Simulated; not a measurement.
# CrCoPt2: one candidate structure, part 2 of 4

Where does CrCoPt2 go from the start given, structure reported for this formula (P4/mmm, No. 123)?

DFT PBEsol, scalar-relativistic, plane waves, PAW. Earlier steps stand in the parts before.

### Step 4. Rough relaxation on the coarse mesh

The input, input.yaml:

```yaml
crystal:
  lattice:
    - [3.7911418739, 0.0, 0.0]
    - [0.0, 3.7911418739, 0.0]
    - [0.0, 0.0, 3.6887124788]
  atoms:
    - { symbol: Cr, position: [0.0, 0.0, 0.0], spin: 2.71 }
    - { symbol: Co, position: [0.5, 0.5, 0.0], spin: -1.55 }
    - { symbol: Pt, position: [0.0, 0.5, 0.5] }
    - { symbol: Pt, position: [0.5, 0.0, 0.5] }
basis:
  ecutwfc: 420
kpoints:
  mp_grid: { grid: [4, 4, 6] }
hamiltonian:
  xc: pbesol
scf:
  occupations: { method: gaussian, width: 0.1 }
  lower_state_search: "off"
output:
  forces: true
  stress: true
  eigenvalues: true
  populations: true
magnetization:
  spin_polarized: true
relax:
  adjacent_minimum: "off"
  f_tol: 0.04
  max_steps: 70
  cell: { stress_tol: 0.4 }
```

On the command line:

```sh
$ dft run input.yaml --threads 1 --pin off --max-ram 2560MiB --backend cpu --events-out ev --progress --plain --runs-dir out
```

What it wrote:

```text
Warning: RAYON_NUM_THREADS=1 ignored (pool sized by the plan → 1); use --threads N
Engine: dft, aarch64-unknown-linux-gnu
Pseudopotentials: kind: paw
Pseudopotential: Cr, paw, valence charge 14, recommended cutoff 420 eV (normal), Cr.paw
Pseudopotential: Co, paw, valence charge 17, recommended cutoff 420 eV (normal), Co.paw
Pseudopotential: Pt, paw, valence charge 18, recommended cutoff 420 eV (normal), Pt.paw
Functional definition: PBEsol
  exchange = pbesol_x
  correlation = pbesol_c
Crystal: 4 atoms, lattice volume = 53.017 Å³
Basis set: ecut = 420 eV, 1029 PW (Γ), exchange–correlation on 54×54×50 points (8 copies of the dense FFT grid, shifted against one another)
Bands: 43, of which v1, the nominal top of the filled ones, is band 34 counted from 1 (33 counted from 0)
Symmetry: 16 space group operations
Space group: P4/mmm (ITA 123), of the structure as read, at distance tolerance 3.8e-5 Å
Magnetic group: BNS 123.339 (UNI 999), of the structure as read, at distance tolerance 3.8e-5 Å
k-points: 24 of 96
Non-local potential: Cr, projectors of the file, l = 0: 3, l = 1: 2, l = 2: 3, l = 3: 1
Non-local potential: Co, projectors of the file, l = 0: 3, l = 1: 2, l = 2: 3, l = 3: 1
Non-local potential: Pt, projectors of the file, l = 0: 3, l = 1: 2, l = 2: 2, l = 3: 1
PAW form: soft (Blöchl's): semilocal exchange-correlation on the pseudo side does not see the compensation charge
PAW frozen core: Cr, regenerated for the run's functional, and the local potential with it (the file was generated under x = pbe(κ = 0.804, μ = 0.2195149727645171), c = pbe(β = 0.06672455060314922))
PAW frozen core: Co, regenerated for the run's functional, and the local potential with it (the file was generated under x = pbe(κ = 0.804, μ = 0.2195149727645171), c = pbe(β = 0.06672455060314922))
PAW frozen core: Pt, regenerated for the run's functional, and the local potential with it (the file was generated under x = pbe(κ = 0.804, μ = 0.2195149727645171), c = pbe(β = 0.06672455060314922))
PAW one-centre angular grid: Cr, 590 points (default); XC on 64 Gauss nodes
PAW one-centre angular grid: Co, 590 points (default); XC on 64 Gauss nodes
PAW one-centre angular grid: Pt, 590 points (default); XC on 64 Gauss nodes
Initial density: superposition of atomic densities (chi_scale 0.1, normalization cell)
Starting moments: Σ|m| = 4.26 μB on 2 of 4 sites
Initial wavefunctions: pseudopotential atomic-orbital guess
Functional: x = pbesol(κ = 0.804, μ = 0.12345679012345678), c = pbesol(β = 0.046)
SCF iter   1: F=—  HF=-33218.720494 eV  |F-HF|=—  |Δ(HF+E_count)|=         —  Δρ=3.08e-1 (↑3.08e-1 ↓8.38e-2)  dr2=8.88e1  dr2_m=6.98e0  M=0.796 μB ∫|m|=1.386 μB  β_m=0.30  ethr=3.10e-3  ⟨swp⟩=5.5  Hψ=6601  notcnv=0  defer=4
preconditioner: auto → Kerker (q_TF=auto, 2.837 Å⁻¹)  [metal: Δε(μ)=0.070 eV  Ē_g=8.545 eV  σ=0.100 eV  W_gap=0.36  n_scr=18 (ndim 8)  ℏωp=30.2 eV  f_vac=0.000  D(μ)=3.75/eV (n_scr^D=32)]
spin=Collinear: Kerker preconditioning applied to the charge; magnetization (m = ρ↑ − ρ↓) channel mixes plain (no charge-response kernel on spin).
SCF iter   2: F=—  HF=-33217.023395 eV  |F-HF|=—  |Δ(HF+E_count)|=    1.70e0  Δρ=3.25e-1 (↑3.25e-1 ↓2.91e-1)  dr2=1.76e2  dr2_m=1.25e0  M=-0.437 μB ∫|m|=3.305 μB  β_m=0.30  ethr=3.10e-3  ⟨swp⟩=3.2  Hψ=4721  notcnv=0  defer=142
SCF iter   3: F=—  HF=-33212.633057 eV  |F-HF|=—  |Δ(HF+E_count)|=    4.39e0  Δρ=1.64e-1 (↑1.64e-1 ↓5.70e-2)  dr2=3.09e1  dr2_m=1.78e0  M=1.135 μB ∫|m|=2.024 μB  β_m=0.30  ethr=3.10e-3  ⟨swp⟩=3.2  Hψ=4510  notcnv=0  defer=128
SCF iter   4: F=—  HF=-33212.505906 eV  |F-HF|=—  |Δ(HF+E_count)|=   1.27e-1  Δρ=2.71e-1 (↑2.71e-1 ↓1.71e-1)  dr2=1.01e2  dr2_m=1.69e0  M=-0.254 μB ∫|m|=3.714 μB  β_m=1.00  ethr=3.10e-3  ⟨swp⟩=2.9  Hψ=4172  notcnv=0  defer=145
SCF iter   5: F=—  HF=-33210.344074 eV  |F-HF|=—  |Δ(HF+E_count)|=    2.16e0  Δρ=1.15e-1 (↑1.15e-1 ↓4.59e-2)  dr2=7.23e0  dr2_m=2.20e0  M=1.111 μB ∫|m|=2.870 μB  β_m=0.30  ethr=3.10e-3  ⟨swp⟩=2.9  Hψ=4126  notcnv=0  defer=121
SCF iter   6: F=—  HF=-33210.369387 eV  |F-HF|=—  |Δ(HF+E_count)|=   2.53e-2  Δρ=6.72e-2 (↑6.72e-2 ↓3.71e-2)  dr2=3.05e0  dr2_m=8.33e-1  M=1.110 μB ∫|m|=3.104 μB  β_m=0.30  ethr=3.10e-3  ⟨swp⟩=2.0  Hψ=2661  notcnv=0  defer=133
SCF iter   7: F=—  HF=-33210.342637 eV  |F-HF|=—  |Δ(HF+E_count)|=   2.68e-2  Δρ=2.82e-2 (↑2.82e-2 ↓2.66e-2)  dr2=1.11e-1  dr2_m=3.37e-1  M=1.125 μB ∫|m|=3.625 μB  β_m=0.30  ethr=3.10e-3  ⟨swp⟩=2.0  Hψ=2222  notcnv=0  defer=133
SCF iter   8: F=—  HF=-33210.404228 eV  |F-HF|=—  |Δ(HF+E_count)|=   6.16e-2  Δρ=2.24e-2 (↑2.24e-2 ↓1.92e-2)  dr2=1.23e-1  dr2_m=1.82e-1  M=1.116 μB ∫|m|=3.637 μB  β_m=0.30  ethr=1.66e-4  ⟨swp⟩=2.0  Hψ=2629  notcnv=0  defer=135
SCF iter   9: F=—  HF=-33210.455372 eV  |F-HF|=—  |Δ(HF+E_count)|=   5.11e-2  Δρ=2.16e-2 (↑2.16e-2 ↓1.97e-2)  dr2=4.97e-1  dr2_m=9.73e-2  M=1.127 μB ∫|m|=3.634 μB  β_m=0.30  ethr=1.66e-4  ⟨swp⟩=1.5  Hψ=2108  notcnv=0  defer=136
Mixer restart at iter 9: flushing history
spin-set hold released at iteration 9 (site moments contracting): the magnetisation degrees of freedom join the quasi-Newton model from the next iteration; the mixer history was flushed
SCF iter  10: F=—  HF=-33210.520812 eV  |F-HF|=—  |Δ(HF+E_count)|=   6.54e-2  Δρ=4.59e-2 (↑4.59e-2 ↓1.97e-2)  dr2=1.65e0  dr2_m=1.90e-1  M=1.171 μB ∫|m|=3.991 μB  β_m=0.14  ethr=1.66e-4  ⟨swp⟩=2.1  Hψ=3710  notcnv=0  defer=136  recentre
SCF iter  11: F=—  HF=-33210.457180 eV  |F-HF|=—  |Δ(HF+E_count)|=   6.36e-2  Δρ=1.57e-2 (↑1.39e-2 ↓1.57e-2)  dr2=1.52e-1  dr2_m=7.42e-2  M=1.129 μB ∫|m|=3.751 μB  β_m=0.03  ethr=1.66e-4  ⟨swp⟩=2.0  Hψ=3159  notcnv=0  defer=134
SCF iter  12: F=—  HF=-33210.460045 eV  |F-HF|=—  |Δ(HF+E_count)|=   2.87e-3  Δρ=1.24e-2 (↑1.22e-2 ↓1.24e-2)  dr2=5.38e-3  dr2_m=7.27e-2  M=1.129 μB ∫|m|=3.844 μB  β_m=0.13  ethr=1.66e-4  ⟨swp⟩=1.6  Hψ=2025  notcnv=0  defer=134
SCF iter  13: F=—  HF=-33210.485414 eV  |F-HF|=—  |Δ(HF+E_count)|=   2.54e-2  Δρ=1.08e-2 (↑1.08e-2 ↓8.32e-3)  dr2=1.39e-2  dr2_m=4.08e-2  M=1.132 μB ∫|m|=4.019 μB  β_m=0.34  ethr=8.02e-6  ⟨swp⟩=2.0  Hψ=3007  notcnv=0  defer=134
SCF iter  14: F=—  HF=-33210.505345 eV  |F-HF|=—  |Δ(HF+E_count)|=   1.99e-2  Δρ=3.49e-3 (↑3.49e-3 ↓1.71e-3)  dr2=2.70e-3  dr2_m=3.13e-3  M=1.142 μB ∫|m|=4.260 μB  β_m=0.38  ethr=8.02e-6  ⟨swp⟩=2.0  Hψ=3540  notcnv=0  defer=134
SCF iter  15: F=—  HF=-33210.506129 eV  |F-HF|=—  |Δ(HF+E_count)|=   7.83e-4  Δρ=1.27e-3 (↑1.27e-3 ↓7.75e-4)  dr2=1.80e-3  dr2_m=2.36e-4  M=1.144 μB ∫|m|=4.327 μB  β_m=0.52  ethr=4.03e-6  ⟨swp⟩=2.0  Hψ=2524  notcnv=0  defer=134
SCF iter  16: F=—  HF=-33210.506170 eV  |F-HF|=—  |Δ(HF+E_count)|=   4.08e-5  Δρ=6.58e-4 (↑6.58e-4 ↓3.71e-4)  dr2=2.60e-4  dr2_m=4.38e-5  M=1.144 μB ∫|m|=4.308 μB  β_m=0.76  ethr=2.68e-6  ⟨swp⟩=1.1  Hψ=1942  notcnv=0  defer=134
SCF iter  17: F=—  HF=-33210.506206 eV  |F-HF|=—  |Δ(HF+E_count)|=   3.62e-5  Δρ=7.13e-4 (↑7.13e-4 ↓3.24e-4)  dr2=4.96e-4  dr2_m=1.98e-5  M=1.145 μB ∫|m|=4.308 μB  β_m=0.81  ethr=3.89e-7  ⟨swp⟩=1.0  Hψ=1935  notcnv=0  defer=134
SCF iter  18: F=—  HF=-33210.506183 eV  |F-HF|=—  |Δ(HF+E_count)|=   2.29e-5  Δρ=6.89e-5 (↑4.20e-5 ↓6.89e-5)  dr2=5.72e-6  dr2_m=6.36e-7  M=1.145 μB ∫|m|=4.311 μB  β_m=0.91  ethr=3.89e-7  ⟨swp⟩=1.2  Hψ=1953  notcnv=0  defer=134
SCF iter  19: F=—  HF=-33210.506191 eV  |F-HF|=—  |Δ(HF+E_count)|=   8.44e-6  Δρ=1.21e-4 (↑1.21e-4 ↓3.37e-5)  dr2=1.07e-5  dr2_m=1.00e-6  M=1.145 μB ∫|m|=4.313 μB  β_m=0.91  ethr=8.54e-9  ⟨swp⟩=2.1  Hψ=2683  notcnv=0  defer=134
SCF iter  20: F=—  HF=-33210.506191 eV  |F-HF|=—  |Δ(HF+E_count)|=   4.79e-7  Δρ=9.99e-6 (↑9.99e-6 ↓7.78e-6)  dr2=1.59e-7  dr2_m=4.79e-9  M=1.145 μB ∫|m|=4.313 μB  β_m=0.95  ethr=8.54e-9  ⟨swp⟩=1.8  Hψ=1992  notcnv=0  defer=134
SCF iter  21: F=-33210.506191 eV  HF=-33210.506191 eV  |F-HF|=3.73e-9  |Δ(HF+E_count)|=   7.73e-9  Δρ=2.19e-6 (↑2.19e-6 ↓1.36e-6)  dr2=3.66e-9  dr2_m=4.63e-10  M=1.145 μB ∫|m|=4.313 μB  ethr=1.49e-10  ⟨swp⟩=9.3  Hψ=7134  notcnv=0
SCF 1 converged in 21 iterations: F = -33210.506191 eV  dr2 = 3.66e-9
relax step   1: F+E_penalty+E_count = -33210.50619099 eV  Δ(F+E_penalty+E_count) = +0.000e0 eV  max|allowed force component| = 1.584e-28 eV/Å  Δτ_max = 0.0000 Å  P = -0.635 GPa  Ω = 53.017 Å³  (21 SCF iters, dr2 threshold 1.00e-7 eV, accepted)
[... 18 lines left out ...]
relax step   2: F+E_penalty+E_count = -33210.50718779 eV  Δ(F+E_penalty+E_count) = -9.968e-4 eV  max|allowed force component| = 7.100e-29 eV/Å  Δτ_max = 0.0000 Å  P = +0.231 GPa  Ω = 52.827 Å³  energy of the carried Pulay correction = +1.133e-4 eV  (9 SCF iters, dr2 threshold 4.00e-7 eV, accepted)
[... 12 lines left out ...]
relax step   3: F+E_penalty+E_count = -33210.50725832 eV  Δ(F+E_penalty+E_count) = -7.053e-5 eV  max|allowed force component| = 2.002e-29 eV/Å  Δτ_max = 0.0000 Å  P = -0.006 GPa  Ω = 52.878 Å³  energy of the carried Pulay correction = +8.243e-5 eV  (7 SCF iters, dr2 threshold 4.00e-7 eV, accepted)
[... 10 lines left out ...]
relax step   4: F+E_penalty+E_count = -33210.50719552 eV  Δ(F+E_penalty+E_count) = +6.280e-5 eV  max|allowed force component| = 6.074e-29 eV/Å  Δτ_max = 0.0000 Å  P = -0.008 GPa  Ω = 52.878 Å³  stress off target by 1.04e-2 GPa  SCF on the basis re-selected at this cell (its energy is not comparable with the rows above)  (5 SCF iters)
basis re-selected at this cell: Δ(F+E_penalty+E_count) = +6.280e-5 eV, ΔP = -0.002 GPa vs the last step (what re-selecting the basis moved, of the pressure what is left beyond the Pulay correction that the steps carried, after the strain that the cell walked since its last selection, with what the two solves' SCF thresholds leave and, on support functions, any second-order correction that the steps lacked; it is no measure of the basis error at this ecutwfc). This SCF's stress stands 1.04e-2 GPa from its target on what of the cell is left free (relax.cell.stress_tol is 4.00e-1 GPa) and its largest allowed force component is 6.07e-29 eV/Å (relax.f_tol is 4.00e-2 eV/Å): within both
SCF converged after 5 iterations
Magnetization: 1.1439 μB (34.0720 up, 32.9280 down)
Absolute magnetization: 4.3082 μB (∫|ρ↑−ρ↓|, with the PAW one-centre terms)
Spin contamination: 1.3644 ħ² per cell (⟨S²⟩ above its minimum at these occupations)
Per-site moments (μB) at R_I (Å): [(2.493001552799997, 1.0891674127318327), (-1.3517006561240221, 1.0891674127318327), (-0.10232127488128963, 1.0891674127318327), (-0.10232127488128924, 1.0891674127318327)]
Free energy (F): -33210.507196 eV
Harris-Foulkes:  -33210.507196 eV  (|F-HF|=1.15e-9)
Internal energy: -33210.490553 eV  (E = F + TS)
E sigma→0 (E₀):  -33210.498874 eV
Entropy (-TS):   -0.016643 eV (-4.161 meV/atom)
Fermi energy:    21.631135 eV
--- Per-component energies (eV) ---
  E_band       = -648.545473
  E_kinetic    = 2072.574086
  E_local      = -7051.193936  (includes V_loc(G=0)·N_el)
  E_nonlocal   = 943.255444
  E_hartree    = 2843.064852
  E_xc         = -818.433939
  E_vxc        = -988.711769  (∫ρ·V_xc dr)
  E_paw        = -21284.003184  (= ΣΔE_a)
  E_vpaw       = -1310.599528  (= ΣTr[D̂ρ^β])
  E_aug_tail   = 0.000745  (compensation charges beyond the density's cutoff)
  E_ewald      = -9916.677002
  E_core_change = 0.922381  (= ΣΔE_core)
  E_smearing   = -0.016643  (= −TS)
  E_closure    = -0.000000  (closes the sum)
  Σ components = -33210.507196   (vs F -33210.507196, Δ=0.00e0)
--- Forces (eV/Å), atoms counted from 1 ---
  atom   1  Cr    -0.00000000     0.00000000     0.00000000
  atom   2  Co     0.00000000     0.00000000     0.00000000
  atom   3  Pt     0.00000000     0.00000000     0.00000000
  atom   4  Pt     0.00000000    -0.00000000     0.00000000
  max |Σ_I F_I| component: 4.10e-29 eV/Å
--- Stress (GPa, compression-positive) ---
       -0.006537       0.000000       0.000000
        0.000000      -0.006537       0.000000
        0.000000       0.000000      -0.010404
  P = ⅓ Tr σ = -0.0078 GPa (-0.078 kbar)
--- Band table (eV; the first three rows and the last of 48) ---
  k-point 0 ↑: bands = ["-77.4197", "-77.3839", "-72.2984", "-51.1403", "-35.7596", "-35.7596", "-35.7281", "-31.7534", "-31.7534", "-31.5671", "-31.4976", "-31.4254", "-31.4254", "-22.6070", "-22.5921", "-22.5921", "11.5447", "14.2194", "14.9923", "15.0304", "15.7202", "15.7202", "15.7805", "18.5354", "18.5354", "19.6543", "20.2799", "20.9955", "21.9575", "22.0159", "22.0669", "22.2023", "22.3656", "22.4634", "22.4634", "22.5901", "22.5901", "23.1936", "23.1936", "23.8956", "30.0079", "32.0356", "33.0954"]
[... 3 lines left out ...]
--- Relaxed structure (3 steps of the walk, 3 accepted, 1 SCFs on fresh bases) ---
  F+E_penalty+E_count = -33210.50719552 eV   max|allowed force component| = 6.074e-29 eV/Å   (the final SCF, on the basis selected at the relaxed cell)
  cell:  # Å, volume = 52.8782 Å³
    - [3.794330601983779, -4.858985149101119e-35, 0.0]
    - [-4.858985149101119e-35, 3.794330601983779, 0.0]
    - [0.0, 0.0, 3.672877274504697]
  atoms:
    - { symbol: Cr, position: [-1.1162282509377433e-37, -1.4883043345836578e-37, 0.0] }
    - { symbol: Co, position: [0.5, 0.5, 0.0] }
    - { symbol: Pt, position: [-1.6123296957989636e-37, 0.5, 0.5] }
    - { symbol: Pt, position: [0.5, 5.581141254688669e-38, 0.5] }
--- Löwdin populations: 4 sites ---
  site symbol       q [e]    m [muB]
     0     Cr     13.9010     2.6882
     1     Co     16.6581    -1.3396
     2     Pt     17.8733    -0.1200
     3     Pt     17.8733    -0.1200
  spilling = 0.010362 (of n_electrons = 67.000000)
```

Run time: 39 s. Hardware: 1 thread of Arm Neoverse V1, shared host; peak memory 0.4 GiB.

Relaxation path:

```csv
step,E - E(step 1) (eV/cell),largest force component (eV/Å),pressure (GPa),volume (Å³)
1,0.0000,0.0000,-0.63,53.02
2,-0.0010,0.0000,0.23,52.83
3,-0.0011,0.0000,-0.01,52.88
4,-0.0010,0.0000,-0.01,52.88
```

Step 1 is the start. Step 4 repeats the geometry before it on a plane-wave basis chosen anew for that cell, so its energy need not be comparable with the rows above.

|  | before | after | change |
| --- | --- | --- | --- |
| a (Å) | 3.791 | 3.794 | +0.1 % |
| b (Å) | 3.791 | 3.794 | +0.1 % |
| c (Å) | 3.689 | 3.673 | -0.4 % |
| volume (Å³/atom) | 13.25 | 13.22 | -0.3 % |
| shortest distance (Å) | 2.645 | 2.640 | -0.2 % |
| space group (0.01 Å) | P4/mmm | P4/mmm | same |

Forces and stress were held to the start's 16 operations: a distortion of lower symmetry was not tested.

By site:

```tsv
atom	moment in the atom's sphere (μB)	Löwdin electrons
Cr1	2.49	13.90
Co2	-1.35	16.66
Pt3	-0.10	17.87
Pt4	-0.10	17.87
```

The Löwdin counts miss 0.69 of the 67 electrons, which the atomic orbitals do not span, so they are no charges.

(Continued in part 3 of 4.)
